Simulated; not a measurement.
# GeH3− (triplet): wave-function methods side by side, aug-cc-pVDZ

Aim: climb from Hartree-Fock through coupled cluster for GeH3− (triplet) at one geometry and basis, and see what each rung misses.

The runs use an electronic-structure code, Gaussian basis; aug-cc-pVDZ, core rule «outside noble gas», up to 14 orbitals frozen.

Plan: UHF; CCSD(T) on ROHF; CCSD(T) on UHF; BCCD(T) on ROHF; CISD as a restricted active space (open shells left free, so some higher excitations enter); CCSDT(Q) on ROHF; CCSDT(Q) on UHF.

28 further runs of the same task are left out: 6 for a known fault of the program, 11 that didn't finish, 11 set aside as unsound or not needed. Runs told in other sessions of the task aren't counted.

**1. The geometry**

The geometry is a PBE0/def2-TZVPD stationary point (not a proven minimum). No spin-orbit coupling is included. The filled d shell of Ge may be among the frozen orbitals whatever the setting's name suggests.

4 atoms, charge -1, spin multiplicity 3.

Atoms are counted from 1 here; the program's logs count them from 0.

Bond lengths: Ge1–H2 1.687 Å, Ge1–H3 1.687 Å, Ge1–H4 1.687 Å. Angles: H2–Ge1–H3 120.0°, H2–Ge1–H4 120.0°, H3–Ge1–H4 120.0°.

Geometry (Å):

```xyz
4
GeH3
Ge    0.0000    0.0000    0.0000
H     1.6859    0.0465   -0.0065
H    -0.8832    1.4368    0.0119
H    -0.8027   -1.4833   -0.0054
```

In the tables R marks a restricted open-shell determinant and U an unrestricted one; energies count from the table's Hartree-Fock row.

**2. UHF**

Input file in.yaml:

```yaml
crystal:
  periodic: [false, false, false]
  atoms:
    - {symbol: Ge, position_ang: [0.000000, 0.000000, 0.000000]}
    - {symbol: H, position_ang: [1.685905, 0.046488, -0.006500]}
    - {symbol: H, position_ang: [-0.883179, 1.436779, 0.011900]}
    - {symbol: H, position_ang: [-0.802727, -1.483267, -0.005400]}
basis:
  gaussian: {orbitals: aug-cc-pVDZ}
total_charge: -1
magnetization: {spin_polarized: true, initial_magnetization: 2}
hamiltonian: {xc: hf}
output: {orbitals: {seedname: orbitals}}
```

Launch:

```bash
$ dft run in.yaml --threads 1 --pin off --events-out ev --progress --plain --max-ram 2393MiB
```

The log of the run:

```text
Functional definition: HF
  name "HF"
  cite "Fock, Z. Phys. 61, 126 (1930) doi:10.1007/BF01340294"
  parent pbe
  exchange = exact_x
  correlation = 0
659 factors; integrals over basis functions are off by at most 7.5e-4 eV
mean field evaluation 1: about -56516.1047 eV, gradient 9.4e0 eV
mean field evaluation 2: about -56516.1049 eV, gradient 9.4e0 eV
mean field evaluation 4: about -56517.2606 eV, gradient 1.5e0 eV
mean field evaluation 8: about -56517.3364 eV, gradient 8.9e-2 eV
mean field evaluation 16: about -56517.0964 eV, gradient 1.3e0 eV
mean field evaluation 32: about -56517.2496 eV, gradient 8.2e-1 eV
mean field evaluation 64: about -56517.0955 eV, gradient 1.4e0 eV
mean field evaluation 96: about -56517.3263 eV, gradient 3.0e-1 eV
mean field -56517.33658888 eV, -2076.9738108148 hartree, gradient 2.5e-5 eV, S^2 2.018650; 3 other end points of the search recorded, 0 dependent functions left out
reference -56517.33658888 eV, -2076.9738108148 hartree; 19, 17 occupied and 44, 46 virtual orbitals, 659 factors
Total energy: -56517.33658888 eV, -2076.9738108148 hartree
```

It took 3.3 s on 1 thread of Arm Neoverse V2, shared host.

From the report: ⟨S²⟩ of the determinant 2.019 (pure triplet: 2.00).

**3. CCSD(T) on ROHF**

in.yaml: that of step 2 with these lines changed.

```diff
@@ -10,4 +10,3 @@
 total_charge: -1
-magnetization: {spin_polarized: true, initial_magnetization: 2}
-hamiltonian: {xc: hf}
-output: {orbitals: {seedname: orbitals}}
+magnetization: {spin_polarized: false, initial_magnetization: 2}
+correlation: {method: ccsd_t, electrons: outside_noble_gas}
```

Launched as before.

The log of the run, shortened:

```text
Functional definition: HF
  name "HF"
  cite "Fock, Z. Phys. 61, 126 (1930) doi:10.1007/BF01340294"
  parent pbe
[...]
659 factors; integrals over basis functions are off by at most 7.5e-4 eV
[...]
mean field -56517.21430193 eV, -2076.9693168523 hartree, gradient 2.1e-6 eV, S^2 2.000000; 19 other end points of the search recorded, 0 dependent functions left out
[...]
determinant -56517.21430193 eV, -2076.9693168523 hartree, with singles and doubles -56521.21509888 eV, -2077.1163434284 hartree
determinant -56516.32876440 eV, -2076.9367739482 hartree, with singles and doubles -56520.12531026 eV, -2077.0762944351 hartree
determinant -56516.32844004 eV, -2076.9367620281 hartree, with singles and doubles -56520.12573685 eV, -2077.0763101121 hartree
determinant -56515.88183503 eV, -2076.9203495967 hartree, with singles and doubles -56519.65023329 eV, -2077.0588356786 hartree
[...]
determinant -56515.58201266 eV, -2076.9093313279 hartree, with singles and doubles -56519.47427321 eV, -2077.0523692648 hartree
determinant -56513.92423385 eV, -2076.8484090802 hartree, with singles and doubles -56517.79919934 eV, -2076.9908114354 hartree
determinant -56513.90832479 eV, -2076.8478244332 hartree, with singles and doubles -56517.79182817 eV, -2076.9905405499 hartree
14 core orbitals not correlated: weight in the atoms' cores, before any rotation towards them, 1.000 or more for the frozen orbitals, at most 0.000 for the correlated occupied ones
reference -56517.21430193 eV, -2076.9693168523 hartree; 5, 3 occupied and 44, 46 virtual orbitals, 659 factors
second order -3.16098047 eV of doubles, -0.06911353 eV of singles
cycle   1  -4.00053628 eV  change    2.6e-4 eV  update   7.1e-4
[...]
cycle   6  -4.00051043 eV  change   -2.2e-6 eV  update   4.1e-6
perturbative correction -0.13044032 eV, -0.0047935932 hartree
Total energy: -56521.34525268 eV, -2077.1211264922 hartree
```

Run time: 15 s. Hardware: 1 thread of Arm Neoverse V2, shared host.

From the report: correlation -4.1310 eV; T1 0.025; largest double amplitude 0.04.

**4. CCSD(T) on UHF**

in.yaml: that of step 3 with these lines changed.

```diff
@@ -10,3 +10,3 @@
 total_charge: -1
-magnetization: {spin_polarized: false, initial_magnetization: 2}
+magnetization: {spin_polarized: true, initial_magnetization: 2}
 correlation: {method: ccsd_t, electrons: outside_noble_gas}
```

Launched as before.

The log of the run, shortened:

```text
Functional definition: HF
  name "HF"
  cite "Fock, Z. Phys. 61, 126 (1930) doi:10.1007/BF01340294"
  parent pbe
[...]
659 factors; integrals over basis functions are off by at most 7.5e-4 eV
[...]
mean field -56517.33658888 eV, -2076.9738108148 hartree, gradient 2.6e-6 eV, S^2 2.018650; 13 other end points of the search recorded, 0 dependent functions left out
determinant -56517.33658888 eV, -2076.9738108148 hartree, with singles and doubles -56521.23550668 eV, -2077.1170934010 hartree
determinant -56516.44523889 eV, -2076.9410543066 hartree, with singles and doubles -56520.14293924 eV, -2077.0769422880 hartree
determinant -56516.44369651 eV, -2076.9409976252 hartree, with singles and doubles -56520.14293364 eV, -2077.0769420825 hartree
determinant -56516.02521744 eV, -2076.9256188031 hartree, with singles and doubles -56519.67163860 eV, -2077.0596223092 hartree
determinant -56515.93465339 eV, -2076.9222906358 hartree, with singles and doubles -56519.77405895 eV, -2077.0633861875 hartree
14 core orbitals not correlated: weight in the atoms' cores, before any rotation towards them, 1.000 or more for the frozen orbitals, at most 0.000 for the correlated occupied ones
reference -56517.33658888 eV, -2076.9738108148 hartree; 5, 3 occupied and 44, 46 virtual orbitals, 659 factors
second order -3.08663921 eV of doubles, -0.00000000 eV of singles
cycle   1  -3.87186489 eV  change   -1.2e-1 eV  update   2.3e-2
[...]
cycle  10  -3.88413166 eV  change   -2.5e-6 eV  update   3.8e-6
perturbative correction -0.12778318 eV, -0.0046959451 hartree
Total energy: -56521.34850372 eV, -2077.1212459655 hartree
```

Run time: 11 s. Hardware: 1 thread of Arm Neoverse V2, shared host.

From the report: ⟨S²⟩ of the determinant 2.019 (pure triplet: 2.00); correlation -4.0119 eV; T1 0.023; largest double amplitude 0.04.

**5. BCCD(T) on ROHF**

in.yaml: that of step 4 with these lines changed.

```diff
@@ -10,3 +10,3 @@
 total_charge: -1
-magnetization: {spin_polarized: true, initial_magnetization: 2}
-correlation: {method: ccsd_t, electrons: outside_noble_gas}
+magnetization: {spin_polarized: false, initial_magnetization: 2}
+correlation: {method: bccd_t, electrons: outside_noble_gas}
```

The command is unchanged.

The log of the run, shortened:

```text
Functional definition: HF
  name "HF"
  cite "Fock, Z. Phys. 61, 126 (1930) doi:10.1007/BF01340294"
  parent pbe
[...]
659 factors; integrals over basis functions are off by at most 7.5e-4 eV
[...]
mean field -56517.21430193 eV, -2076.9693168523 hartree, gradient 2.1e-6 eV, S^2 2.000000; 19 other end points of the search recorded, 0 dependent functions left out
[...]
determinant -56517.21430193 eV, -2076.9693168523 hartree, with singles and doubles -56521.21509888 eV, -2077.1163434284 hartree
determinant -56516.32876440 eV, -2076.9367739482 hartree, with singles and doubles -56520.12531026 eV, -2077.0762944351 hartree
determinant -56516.32844004 eV, -2076.9367620281 hartree, with singles and doubles -56520.12573685 eV, -2077.0763101121 hartree
determinant -56515.88183503 eV, -2076.9203495967 hartree, with singles and doubles -56519.65023329 eV, -2077.0588356786 hartree
[...]
determinant -56515.58201266 eV, -2076.9093313279 hartree, with singles and doubles -56519.47427321 eV, -2077.0523692648 hartree
determinant -56513.92423385 eV, -2076.8484090802 hartree, with singles and doubles -56517.79919934 eV, -2076.9908114354 hartree
determinant -56513.90832479 eV, -2076.8478244332 hartree, with singles and doubles -56517.79182817 eV, -2076.9905405499 hartree
14 core orbitals not correlated: weight in the atoms' cores, before any rotation towards them, 1.000 or more for the frozen orbitals, at most 0.000 for the correlated occupied ones
reference -56517.21430193 eV, -2076.9693168523 hartree; 5, 3 occupied and 44, 46 virtual orbitals, 659 factors
second order -3.16098047 eV of doubles, -0.06911353 eV of singles
cycle   1  -4.00001371 eV  change    7.8e-4 eV  update   4.0e-3
[...]
cycle   8  -3.99819498 eV  change    2.5e-7 eV  update   9.8e-6
perturbative correction -0.13356104 eV, -0.0049082775 hartree
Total energy: -56521.34605795 eV, -2077.1211560852 hartree
```

It took 15 s on 1 thread of Arm Neoverse V2, shared host.

From the report: correlation -4.1318 eV; largest double amplitude 0.04.

**6. CISD as a restricted active space (open shells left free, so some higher excitations enter)**

in.yaml: that of step 5 with these lines changed.

```diff
@@ -11,2 +11,2 @@
 magnetization: {spin_polarized: false, initial_magnetization: 2}
-correlation: {method: bccd_t, electrons: outside_noble_gas}
+correlation: {active_space: {ras: {orbitals: [3, 2, 44], electrons: 8, max_holes: 2, max_particles: 2}, fixed_orbitals: true}}
```

Launched as before.

The log of the run:

```text
Functional definition: HF
  name "HF"
  cite "Fock, Z. Phys. 61, 126 (1930) doi:10.1007/BF01340294"
  parent pbe
  exchange = exact_x
  correlation = 0
659 factors; integrals over basis functions are off by at most 7.5e-4 eV
mean field evaluation 1: about -56515.4043 eV, gradient 1.6e1 eV
mean field evaluation 2: about -56515.4037 eV, gradient 1.6e1 eV
mean field evaluation 4: about -56517.1878 eV, gradient 1.2e0 eV
mean field evaluation 8: about -56517.2143 eV, gradient 3.8e-4 eV
mean field evaluation 16: about -56517.2143 eV, gradient 2.1e-2 eV
mean field evaluation 32: about -56516.6973 eV, gradient 2.6e0 eV
mean field evaluation 64: about -56515.8635 eV, gradient 1.2e0 eV
mean field -56517.21430193 eV, -2076.9693168523 hartree, gradient 2.1e-6 eV, S^2 2.000000; 12 other end points of the search recorded, 0 dependent functions left out
reference -56517.21430193 eV, -2076.9693168523 hartree; 19, 17 occupied and 44, 46 virtual orbitals, 659 factors
state -56520.99066697 eV, -2077.1080957078 hartree
Total energy: -56520.99066697 eV, -2077.1080957078 hartree
```

It took 4.5 s on 1 thread of Arm Neoverse V2, shared host.

From the report: 41,814 determinants.

**7. CCSDT(Q) on ROHF**

in.yaml: that of step 6 with these lines changed.

```diff
@@ -11,2 +11,2 @@
 magnetization: {spin_polarized: false, initial_magnetization: 2}
-correlation: {active_space: {ras: {orbitals: [3, 2, 44], electrons: 8, max_holes: 2, max_particles: 2}, fixed_orbitals: true}}
+correlation: {method: ccsdt_q, electrons: outside_noble_gas}
```

Launched as before.

The log of the run, shortened:

```text
Functional definition: HF
  name "HF"
  cite "Fock, Z. Phys. 61, 126 (1930) doi:10.1007/BF01340294"
  parent pbe
[...]
1097 factors; integrals over basis functions are off by at most 1.9e-7 eV
[...]
a density is far from that of the atoms, so the factors are made again for it
1114 factors; integrals over basis functions are off by at most 1.8e-7 eV
[...]
mean field -56517.21436740 eV, -2076.9693192580 hartree, gradient 1.7e-6 eV, S^2 2.000000; 15 other end points of the search recorded, 0 dependent functions left out
[...]
determinant -56517.21436740 eV, -2076.9693192580 hartree, with singles and doubles -56521.23851541 eV, -2077.1172039699 hartree
determinant -56516.32882978 eV, -2076.9367763510 hartree, with singles and doubles -56520.12537552 eV, -2077.0762968334 hartree
[...]
determinant -56515.86942728 eV, -2076.9198936205 hartree, with singles and doubles -56519.76069173 eV, -2077.0628949514 hartree
determinant -56515.58479299 eV, -2076.9094335032 hartree, with singles and doubles -56519.48312747 eV, -2077.0526946528 hartree
determinant -56513.90838995 eV, -2076.8478268277 hartree, with singles and doubles -56517.79267076 eV, -2076.9905715147 hartree
14 core orbitals not correlated: weight in the atoms' cores, before any rotation towards them, 1.000 or more for the frozen orbitals, at most 0.000 for the correlated occupied ones
reference -56517.21436740 eV, -2076.9693192580 hartree; 5, 3 occupied and 44, 46 virtual orbitals, 1114 factors
second order -3.16099033 eV of doubles, -0.06911355 eV of singles
cycle   1  -3.78103296 eV  change   -5.5e-1 eV  update   7.7e-2
[...]
cycle  16  -4.16153792 eV  change   -1.6e-7 eV  update   3.0e-7
perturbative correction -0.00507721 eV, -0.0001865841 hartree
Total energy: -56521.38098253 eV, -2077.1224395400 hartree
```

Run time: 60 s. Hardware: 1 thread of Arm Neoverse V2, shared host; peak memory 0.55 GiB.

From the report: correlation -4.1666 eV; T1 0.026; largest double amplitude 0.04.

**8. CCSDT(Q) on UHF**

in.yaml: that of step 7 with these lines changed.

```diff
@@ -10,3 +10,3 @@
 total_charge: -1
-magnetization: {spin_polarized: false, initial_magnetization: 2}
+magnetization: {spin_polarized: true, initial_magnetization: 2}
 correlation: {method: ccsdt_q, electrons: outside_noble_gas}
```

Same command.

The log of the run, shortened:

```text
Functional definition: HF
  name "HF"
  cite "Fock, Z. Phys. 61, 126 (1930) doi:10.1007/BF01340294"
  parent pbe
[...]
1097 factors; integrals over basis functions are off by at most 1.9e-7 eV
[...]
a density is far from that of the atoms, so the factors are made again for it
1114 factors; integrals over basis functions are off by at most 1.8e-7 eV
[...]
mean field -56517.33665443 eV, -2076.9738132235 hartree, gradient 1.6e-6 eV, S^2 2.018650; 15 other end points of the search recorded, 0 dependent functions left out
determinant -56517.33665443 eV, -2076.9738132235 hartree, with singles and doubles -56521.22091137 eV, -2077.1165570334 hartree
determinant -56516.44530430 eV, -2076.9410567104 hartree, with singles and doubles -56520.13094623 eV, -2077.0765015532 hartree
[...]
determinant -56515.72274088 eV, -2076.9145029945 hartree, with singles and doubles -56519.48834419 eV, -2077.0528863637 hartree
determinant -56514.04652638 eV, -2076.8529032480 hartree, with singles and doubles -56517.81347440 eV, -2076.9913360344 hartree
determinant -56513.85077695 eV, -2076.8457095892 hartree, with singles and doubles -56517.76790166 eV, -2076.9896612670 hartree
14 core orbitals not correlated: weight in the atoms' cores, before any rotation towards them, 1.000 or more for the frozen orbitals, at most 0.000 for the correlated occupied ones
reference -56517.33665443 eV, -2076.9738132235 hartree; 5, 3 occupied and 44, 46 virtual orbitals, 1114 factors
second order -3.08664900 eV of doubles, -0.00000000 eV of singles
cycle   1  -3.64409671 eV  change   -5.6e-1 eV  update   7.8e-2
[...]
cycle  16  -4.04313362 eV  change   -2.2e-7 eV  update   3.6e-7
perturbative correction -0.00517174 eV, -0.0001900580 hartree
Total energy: -56521.38495979 eV, -2077.1225857014 hartree
```

Run time: 58 s. Hardware: 1 thread of Arm Neoverse V2, shared host; peak memory 0.47 GiB.

From the report: ⟨S²⟩ of the determinant 2.019 (pure triplet: 2.00); correlation -4.0483 eV; T1 0.025; largest double amplitude 0.04.

**9. The ladder**

The yardstick is UCCSDT(Q), where the cluster series has nearly closed. Rows without a time are mean-field rows or come out of runs for another level: lower rungs of the coupled-cluster runs, or the Hartree-Fock search.

Differences are taken before rounding.

```tsv
method	energy from the lowest ROHF (meV)	from UCCSDT(Q) (meV)	time
ROHF	0.0	+4170.7	
UHF	-122.3	+4048.4	
RMP2	-3230.1	+940.6	
UMP2	-3208.9	+961.7	
CISD	-3776.4	+394.3	4.5 s
RCCSD	-4000.5	+170.1	
UCCSD	-4006.4	+164.2	
RCCSD(T)	-4131.0	+39.7	15 s
UCCSD(T)	-4134.2	+36.5	11 s
BCCD(T)	-4131.8	+38.9	15 s
RCCSDT	-4161.6	+9.1	
UCCSDT	-4165.5	+5.2	
RCCSDT(Q)	-4166.7	+4.0	60 s
UCCSDT(Q)	-4170.7	0	58 s
```

Among the levels timed on like hardware and quicker than the yardstick, those that no quicker one beats, quickest first: CISD (4.5 s, +394.3 meV); UCCSD(T) (11 s, +36.5 meV).

**10. Summary of results**

| quantity | value |
| --- | --- |
| UCCSDT(Q) from the ROHF energy | -4.1707 eV |
| RMP2 from UCCSDT(Q) | +940.6 meV |
| UMP2 from UCCSDT(Q) | +961.7 meV |
| RCCSD from UCCSDT(Q) | +170.1 meV |
| RCCSD(T) from UCCSDT(Q) | +39.7 meV |
| UCCSD(T) from UCCSDT(Q) | +36.5 meV |
| RCCSDT(Q) from UCCSDT(Q) | +4.0 meV |
| levels within 1 kcal/mol (43 meV) | RCCSD(T), UCCSD(T), BCCD(T), RCCSDT, UCCSDT, RCCSDT(Q) |
| T1 diagnostic | 0.025 |

**Reading.** RCCSD(T) misses by +39.7 meV, 1.0 % of the correlation energy. These misses are within one basis, not against nature; the frozen cores of restricted and unrestricted runs differ, which can shift their rows. The highest orbital lies above zero: the basis alone holds the extra electron.

With open shells the CI space here admits some higher excitations, so it is larger than plain CISD.

UCCSD(T) reaches 36.5 meV from the reference in 11 s, where UCCSDT(Q) took 58 s; the quickest level in the cost chart, CISD, takes 4.5 s and misses by 394.3 meV.
